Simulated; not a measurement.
# C3H8ClGa: a spread of methods and bases

Aim: run C3H8ClGa under a spread of inputs, and see what each costs and gives.

Computed with an electronic-structure code, Gaussian basis. Level: the settings change from run to run.

## (1) The geometry

An earlier PBE0-D4 in a triple-zeta def2 set relaxation fixed the geometry.

SMILES `C[CH2][Ga]([CH3])[Cl]`, 13 atoms, charge 0, spin multiplicity 1.

Atoms are counted from 1 here; the program's logs count them from 0.

Bond lengths: C1–C2 1.524 Å, C1–H6 1.094 Å, C1–H7 1.093 Å, C1–H8 1.093 Å, C2–Ga3 1.965 Å, C2–H9 1.095 Å, C2–H10 1.095 Å, Ga3–C4 1.957 Å, Ga3–Cl5 2.174 Å, C4–H11 1.092 Å, C4–H12 1.091 Å, C4–H13 1.093 Å. Angles: C2–C1–H6 111.6°, C2–C1–H7 111.9°, C2–C1–H8 111.9°, H6–C1–H7 107.1°, H6–C1–H8 107.1°, H7–C1–H8 107.0°, C1–C2–Ga3 115.3°, C1–C2–H9 111.2°, C1–C2–H10 111.2°, Ga3–C2–H9 106.6°, Ga3–C2–H10 106.6°, H9–C2–H10 105.2°, C2–Ga3–C4 132.1°, C2–Ga3–Cl5 114.0°, C4–Ga3–Cl5 113.9°, Ga3–C4–H11 109.5°, Ga3–C4–H12 112.3°, Ga3–C4–H13 109.4° and more.

## (2) CCSD/6-31G*

This run has unrestricted orbitals.

Contents of in.yaml:

```yaml
crystal:
  periodic: [false, false, false]
  atoms:
    - {symbol: C, position_ang: [-1.325320, 1.080785, 0.826673]}
    - {symbol: C, position_ang: [-0.014766, 1.381696, 0.109726]}
    - {symbol: Ga, position_ang: [0.958488, -0.191612, -0.553987]}
    - {symbol: C, position_ang: [0.569450, -2.107715, -0.470375]}
    - {symbol: Cl, position_ang: [2.820035, 0.285853, -1.570198]}
    - {symbol: H, position_ang: [-1.815819, 1.996326, 1.170185]}
    - {symbol: H, position_ang: [-1.172931, 0.448481, 1.705375]}
    - {symbol: H, position_ang: [-2.034385, 0.560260, 0.177490]}
    - {symbol: H, position_ang: [0.677253, 1.926952, 0.760160]}
    - {symbol: H, position_ang: [-0.175579, 2.037545, -0.752395]}
    - {symbol: H, position_ang: [0.542842, -2.519527, -1.481668]}
    - {symbol: H, position_ang: [-0.379846, -2.315568, 0.024879]}
    - {symbol: H, position_ang: [1.370878, -2.618175, 0.068835]}
basis:
  gaussian: {orbitals: "6-31G*"}
magnetization: {spin_polarized: true, initial_magnetization: 0}
hamiltonian: {xc: {name: HF}}
correlation: {method: ccsd}
```

Run with:

```sh
$ dft run in.yaml --threads 2 --pin off --events-out ev --progress --plain --max-ram 32768MiB --backend cuda --devices 0, --max-vram 18GiB
```

The log of the run:

```text
Functional definition: HF
  name "HF"
  cite "Fock, Z. Phys. 61, 126 (1930) doi:10.1007/BF01340294"
  parent pbe
  exchange = exact_x
  correlation = 0
1160 factors; integrals over basis functions are off by at most 5.9e-4 eV
mean field evaluation 1: about -68046.8969 eV, gradient 2.2e1 eV
mean field evaluation 2: about -68046.9509 eV, gradient 2.2e1 eV
mean field evaluation 4: about -68049.5181 eV, gradient 2.7e0 eV
mean field evaluation 8: about -68049.5533 eV, gradient 1.5e-4 eV
mean field evaluation 16: about -68049.4893 eV, gradient 1.3e-1 eV
mean field -68049.55327575 eV, -2500.7749572398 hartree, gradient 7.6e-6 eV, S^2 0.000000; 0 other end points of the search recorded, 0 dependent functions left out
17 core orbitals not correlated: weight in the atoms' cores, before any rotation towards them, 1.000 or more for the frozen orbitals, at most 0.000 for the correlated occupied ones
reference -68049.55327575 eV, -2500.7749572398 hartree; 20, 20 occupied and 78, 78 virtual orbitals, 1160 factors
second order -20.93599652 eV of doubles, -0.00000000 eV of singles
cycle   1  -21.24830052 eV  change   -3.1e-1 eV  update   1.1e-1
cycle   2  -21.88067265 eV  change   -6.3e-1 eV  update   3.2e-2
cycle   3  -21.99567770 eV  change   -1.2e-1 eV  update   1.5e-2
cycle   4  -21.99811344 eV  change   -2.4e-3 eV  update   3.5e-3
cycle   5  -21.99644311 eV  change    1.7e-3 eV  update   1.2e-3
cycle   6  -21.99622056 eV  change    2.2e-4 eV  update   4.1e-4
cycle   7  -21.99610406 eV  change    1.2e-4 eV  update   1.4e-4
cycle   8  -21.99611417 eV  change   -1.0e-5 eV  update   4.5e-5
Total energy: -68071.54938992 eV, -2501.5832995261 hartree
```

It took 13 s on 1 × H100 (card shared with other runs) with 2 threads of AMD EPYC 7R13, shared host; peak host memory 0.78 GiB.

⟨S²⟩ 0.000, T1 0.011.

## (3) revPBE0/cc-pVDZ

Set apart from the defaults: charge +1, multiplicity 2, atoms shaken by 0.15 Å, D4 dispersion, high accuracy, the search for lower states set to light.

Contents of in.yaml:

```yaml
crystal:
  periodic: [false, false, false]
  atoms:
    - {symbol: C, position_ang: [-1.305022, 1.173572, 1.083243]}
    - {symbol: C, position_ang: [0.079819, 1.383776, 0.196838]}
    - {symbol: Ga, position_ang: [0.996532, -0.069824, -0.668459]}
    - {symbol: C, position_ang: [0.510282, -2.222647, -0.426075]}
    - {symbol: Cl, position_ang: [2.892330, 0.528228, -1.515343]}
    - {symbol: H, position_ang: [-1.791059, 1.814064, 1.029227]}
    - {symbol: H, position_ang: [-1.480225, 0.429278, 1.869645]}
    - {symbol: H, position_ang: [-2.283039, 0.396254, 0.268937]}
    - {symbol: H, position_ang: [0.516236, 1.607693, 0.416888]}
    - {symbol: H, position_ang: [-0.432990, 2.157419, -0.769011]}
    - {symbol: H, position_ang: [0.676191, -2.549278, -1.573041]}
    - {symbol: H, position_ang: [-0.184802, -2.336317, 0.152271]}
    - {symbol: H, position_ang: [1.314836, -2.587289, -0.021478]}
basis:
  gaussian: {orbitals: cc-pVDZ}
total_charge: 1
magnetization: {spin_polarized: true, initial_magnetization: 1}
hamiltonian: {xc: {name: revPBE0}, dispersion: d4}
accuracy: high
scf: {lower_state_search: light}
```

Run with:

```sh
$ dft run in.yaml --threads 2 --pin off --events-out ev --progress --plain --max-ram 32768MiB --backend cpu
```

The log of the run, cut to the lines that bear on the results:

```text
Functional definition: revPBE0
  name "revPBE0"
  cite "Zhang & Yang, Phys. Rev. Lett. 80, 890 (1998) doi:10.1103/PhysRevLett.80.890"
  cite "Adamo & Barone, J. Chem. Phys. 110, 6158 (1999) doi:10.1063/1.478522"
  cite "Perdew, Burke & Ernzerhof, Phys. Rev. Lett. 77, 3865 (1996) doi:10.1103/PhysRevLett.77.3865"
[...]
3018 factors; integrals over basis functions are off by at most 8.3e-9 eV
[...]
mean field -68099.50639291 eV, -2502.6107004361 hartree, gradient 4.9e-8 eV, S^2 0.766607; 0 other end points of the search recorded, 0 dependent functions left out
reference -68099.50639676 eV, -2502.6107005777 hartree; 37, 36 occupied and 90, 91 virtual orbitals, 3018 factors
Total energy: -68100.09189578 eV, -2502.6322172697 hartree
```

Run time: 20 s. Hardware: 2 threads of AMD EPYC 7R13, shared host; peak memory 1.1 GiB.

⟨S²⟩ 0.767.

## (4) RPBE/def2-mTZVP

This run has atoms shaken by 0.03 Å, the search for lower states set to light.

Contents of in.yaml:

```yaml
crystal:
  periodic: [false, false, false]
  atoms:
    - {symbol: C, position_ang: [-1.314941, 1.046578, 0.798915]}
    - {symbol: C, position_ang: [-0.047237, 1.361868, 0.075963]}
    - {symbol: Ga, position_ang: [0.974381, -0.211618, -0.502802]}
    - {symbol: C, position_ang: [0.594340, -2.135831, -0.511566]}
    - {symbol: Cl, position_ang: [2.844340, 0.295350, -1.474375]}
    - {symbol: H, position_ang: [-1.796492, 2.018933, 1.210072]}
    - {symbol: H, position_ang: [-1.197860, 0.439018, 1.709853]}
    - {symbol: H, position_ang: [-2.065366, 0.619534, 0.192978]}
    - {symbol: H, position_ang: [0.623266, 1.892546, 0.741376]}
    - {symbol: H, position_ang: [-0.200037, 2.072039, -0.732084]}
    - {symbol: H, position_ang: [0.534184, -2.513690, -1.502371]}
    - {symbol: H, position_ang: [-0.329011, -2.287670, -0.028771]}
    - {symbol: H, position_ang: [1.393584, -2.584466, 0.067235]}
basis:
  gaussian: {orbitals: def2-mTZVP}
hamiltonian: {xc: {name: RPBE}}
scf: {lower_state_search: light}
```

The command is unchanged.

The log of the run:

```text
Functional definition: RPBE
  name "RPBE"
  cite "Hammer, Hansen & Nørskov, Phys. Rev. B 59, 7413 (1999) doi:10.1103/PhysRevB.59.7413"
  cite "Perdew, Burke & Ernzerhof, Phys. Rev. Lett. 77, 3865 (1996) doi:10.1103/PhysRevLett.77.3865"
  parameter kappa = 0.804
  parameter beta = 0.06672455060314922
  exchange = rpbe_x(kappa = kappa, mu = beta*pi^2/3)
  correlation = pbe_c(beta = beta)
1508 factors; their error is unknown
mean field evaluation 1: about -68119.7339 eV, gradient 1.0e2 eV
mean field evaluation 2: about -68078.1173 eV, gradient 1.6e2 eV
mean field evaluation 4: about -68141.2747 eV, gradient 1.4e1 eV
mean field evaluation 8: about -68141.7713 eV, gradient 1.9e-1 eV
mean field evaluation 16: about -68141.6846 eV, gradient 2.3e-4 eV
mean field -68141.68461133 eV, -2504.1607213738 hartree, gradient 4.3e-5 eV, S^2 0.000000; 0 other end points of the search recorded, 0 dependent functions left out
reference -68141.68466201 eV, -2504.1607232361 hartree; 37, 37 occupied and 102, 102 virtual orbitals, 1508 factors
Total energy: -68141.68466201 eV, -2504.1607232361 hartree
```

It took 2.2 s on 2 threads of AMD EPYC 7R13, shared host.

## (5) HSE06/def2-SVPD

Options: atoms shaken by 0.08 Å, D4 dispersion, relativity set to scalar.

Contents of in.yaml:

```yaml
crystal:
  periodic: [false, false, false]
  atoms:
    - {symbol: C, position_ang: [-1.385111, 0.818516, 0.858312]}
    - {symbol: C, position_ang: [0.033475, 1.223413, 0.067996]}
    - {symbol: Ga, position_ang: [1.086381, -0.095942, -0.513920]}
    - {symbol: C, position_ang: [0.587513, -2.002298, -0.408059]}
    - {symbol: Cl, position_ang: [2.769281, 0.303000, -1.541825]}
    - {symbol: H, position_ang: [-1.820475, 2.068067, 1.158021]}
    - {symbol: H, position_ang: [-1.035923, 0.315822, 1.762336]}
    - {symbol: H, position_ang: [-2.141287, 0.668294, 0.204855]}
    - {symbol: H, position_ang: [0.715158, 1.858881, 0.915429]}
    - {symbol: H, position_ang: [-0.099797, 1.976405, -0.717550]}
    - {symbol: H, position_ang: [0.507278, -2.461854, -1.688542]}
    - {symbol: H, position_ang: [-0.354552, -2.211918, -0.068704]}
    - {symbol: H, position_ang: [1.280700, -2.598641, 0.211798]}
basis:
  gaussian: {orbitals: def2-SVPD}
hamiltonian: {xc: {name: HSE06}, dispersion: d4, pseudopotentials: {relativity: scalar}}
```

Same command.

The log of the run, cut to the lines that bear on the results:

```text
Functional definition: HSE06
  name "HSE06"
  cite "Heyd, Scuseria & Ernzerhof, J. Chem. Phys. 118, 8207 (2003) doi:10.1063/1.1564060"
  cite "Krukau, Vydrov, Izmaylov & Scuseria, J. Chem. Phys. 125, 224106 (2006) doi:10.1063/1.2404663"
  cite "Heyd & Scuseria, J. Chem. Phys. 120, 7274 (2004) doi:10.1063/1.1668634"
  cite "Ernzerhof & Perdew, J. Chem. Phys. 109, 3313 (1998) doi:10.1063/1.476928"
  cite "Perdew, Burke & Ernzerhof, Phys. Rev. Lett. 77, 3865 (1996) doi:10.1103/PhysRevLett.77.3865"
  parent pbe
[...]
  # The whole range is PBE's own exchange, as in plane waves. The composition of these papers is wPBEh.
[...]
1755 factors; their error is unknown
214 factors; integrals over basis functions are off by at most 7.2e-7 eV
[...]
mean field -68557.53070268 eV, -2519.4427833601 hartree, gradient 2.4e-5 eV, S^2 0.000000; 0 other end points of the search recorded, 0 dependent functions left out
reference -68557.53076318 eV, -2519.4427855834 hartree; 37, 37 occupied and 152, 152 virtual orbitals, 1755 factors
Total energy: -68557.76938839 eV, -2519.4515548983 hartree
Relativity: scalar
```

Wall time 6 s (2 threads of AMD EPYC 7R13, shared host); peak memory 0.58 GiB.

(Continued in part 2 of 2.)
